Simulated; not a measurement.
# B3F2: a trial structure relaxed

The task: take a trial cell of B3F2 to zero force and stress.

Method: DFT PBE, scalar-relativistic, plane waves, PAW.

### Step 1. The structure to begin with

Symmetry: P-6m2, No. 187, hexagonal system. The conventional cell has a = 3.449 Å, b = 3.449 Å, c = 4.235 Å, α = 90.00°, β = 90.00°, γ = 120.00°. Around B (site symmetry 3m) lie 5 B at 2.08 to 2.26 Å and 6 F at 2.25 to 2.26 Å. Around B (site symmetry -6m2) lie 5 F at 1.99 to 2.12 Å and 6 B at 2.26 Å. Around F (site symmetry -6m2) lie 8 B at 2.12 to 2.25 Å. Around F (site symmetry -6m2) lie 9 B at 1.99 to 2.26 Å.

Coordinates:

```
B F
1.0
     3.44877    0.00000    0.00000
    -1.72438    2.98672    0.00000
     0.00000    0.00000    4.23496
B F
3 2
Direct
  0.00000 0.00000 0.74540
  0.00000 0.00000 0.25460
  0.66667 0.33333 0.00000
  0.66667 0.33333 0.50000
  0.33333 0.66667 0.00000
```

The cell is invented: species swapped into a database cell of Fe3Ge2 (P-6m2, No. 187), with B on the Fe sites and F on the Ge sites. Its size is a rough estimate.

### Step 2. The guess as it stands, on a coarse mesh

The input, input.yaml:

```yaml
crystal:
  lattice:
    - [3.44876696, 0.0, 0.0]
    - [-1.72438348, 2.9867198, 0.0]
    - [0.0, 0.0, 4.23496086]
  atoms:
    - { symbol: B, position: [0.0, 0.0, 0.74540001] }
    - { symbol: B, position: [0.0, 0.0, 0.25459999] }
    - { symbol: B, position: [0.66666667, 0.33333333, 0.0] }
    - { symbol: F, position: [0.66666667, 0.33333333, 0.5] }
    - { symbol: F, position: [0.33333333, 0.66666667, 0.0] }
basis:
  ecutwfc: 420
kpoints:
  mp_grid: { grid: [6, 6, 4] }
hamiltonian:
  xc: pbe
scf:
  occupations: { method: gaussian, width: 0.1 }
  lower_state_search: "off"
output:
  forces: true
  stress: true
  eigenvalues: true
```

On the command line:

```sh
> dft run input.yaml --threads 1 --pin off --max-ram 2560MiB --backend cpu --events-out ev --progress --plain --runs-dir out
```

What it wrote (excerpt; [...] marks lines left out):

```text
Warning: RAYON_NUM_THREADS=1 ignored (pool sized by the plan → 1); use --threads N
[...]
Pseudopotentials: kind: paw
Pseudopotential: B, paw, valence charge 3, recommended cutoff 420 eV (normal), B.paw
Pseudopotential: F, paw, valence charge 7, recommended cutoff 420 eV (normal), F.paw
Functional definition: PBE
[...]
Crystal: 5 atoms, lattice volume = 43.622 Å³
Basis set: ecut = 420 eV, 843 PW (Γ), exchange–correlation on 48×48×60 points (8 copies of the dense FFT grid, shifted against one another)
Bands: 17, of which v1, the nominal top of the filled ones, is band 12 counted from 1 (11 counted from 0)
Symmetry: 12 space group operations
Space group: P-6m2 (ITA 187), of the structure as read, at distance tolerance 3.5e-5 Å
[...]
Fermi energy:    7.550270 eV
[...]
--- Forces (eV/Å), atoms counted from 1 ---
  atom   1  B     -0.00000000     0.00000000     0.62984736
  atom   2  B      0.00000000     0.00000000    -0.62984736
  atom   3  B     -0.00000000     0.00000000    -0.00000000
  atom   4  F      0.00000000    -0.00000000    -0.00000000
  atom   5  F      0.00000000    -0.00000000     0.00000000
[...]
--- Stress (GPa, compression-positive) ---
       33.206680       0.000000      -0.000000
        0.000000      33.206680       0.000000
       -0.000000       0.000000     -28.778767
  P = ⅓ Tr σ = 12.5449 GPa (125.449 kbar)
--- Band table (eV; the first three rows and the last of 21) ---
  k-point 0: bands = ["-18.0847", "-16.9281", "-1.7843", "-1.5283", "0.2248", "0.2248", "1.5646", "1.5646", "2.0099", "3.6559", "7.0509", "7.0509", "8.2943", "9.8640", "11.7829", "11.7829", "13.3949"]
[...]
```

Run time: 0.95 s. Hardware: 1 thread of Intel Xeon Platinum 8488C (Sapphire Rapids), shared host; peak memory 0.32 GiB.

Read-out: pressure 12.5 GPa, largest force 0.63 eV/Å, gap on this mesh none (metal). A cheap, loose relaxation comes first.

### Step 3. Spin check on a coarse mesh

input.yaml, as its differences from that of step 2:

```diff
@@ -9,4 +9,4 @@
     - { symbol: B, position: [0.66666667, 0.33333333, 0.0] }
-    - { symbol: F, position: [0.66666667, 0.33333333, 0.5] }
-    - { symbol: F, position: [0.33333333, 0.66666667, 0.0] }
+    - { symbol: F, position: [0.66666667, 0.33333333, 0.5], spin: 1.0 }
+    - { symbol: F, position: [0.33333333, 0.66666667, 0.0], spin: 1.0 }
 basis:
@@ -24 +24,4 @@
   eigenvalues: true
+  populations: true
+magnetization:
+  spin_polarized: true
```

On the command line:

```sh
> dft run input.yaml --threads 1 --pin off --max-ram 2560MiB --backend cpu --events-out ev --progress --plain --runs-dir out
```

What it wrote (excerpt; [...] marks lines left out):

```text
[...]
SCF converged after 18 iterations
Magnetization: 0.0000 μB (11.5000 up, 11.5000 down)
Absolute magnetization: 0.0000 μB (∫|ρ↑−ρ↓|, with the PAW one-centre terms)
Spin contamination: 0.0000 ħ² per cell (⟨S²⟩ above its minimum at these occupations)
[...]
  k-point 0 ↑: bands = ["-18.0847", "-16.9281", "-1.7843", "-1.5283", "0.2248", "0.2248", "1.5646", "1.5646", "2.0099", "3.6559", "7.0510", "7.0510", "8.2943", "9.8641", "11.7829", "11.7829", "13.3949", "13.3949"]
[...]
--- Löwdin populations: 5 sites ---
  site symbol       q [e]    m [muB]
     0      B      2.8194     0.0000
     1      B      2.8194     0.0000
     2      B      2.7762    -0.0000
     3      F      7.2490     0.0000
     4      F      7.2085     0.0000
  spilling = 0.005541 (of n_electrons = 23.000000)
```

It took 4.2 s on 1 thread of Intel Xeon Platinum 8488C (Sapphire Rapids), shared host; peak memory 0.36 GiB.

By site:

```tsv
atom	Löwdin electrons
B1	2.82
B2	2.82
B3	2.78
F4	7.25
F5	7.21
```

The same cell is solved with trial moments on F. The largest site moment that stays is 0.00 μB and the cell's total 0.00 μB. The workflow keeps spin only above 0.25 μB on a site, so the next run goes without spin.

[end of part 1 of 3]
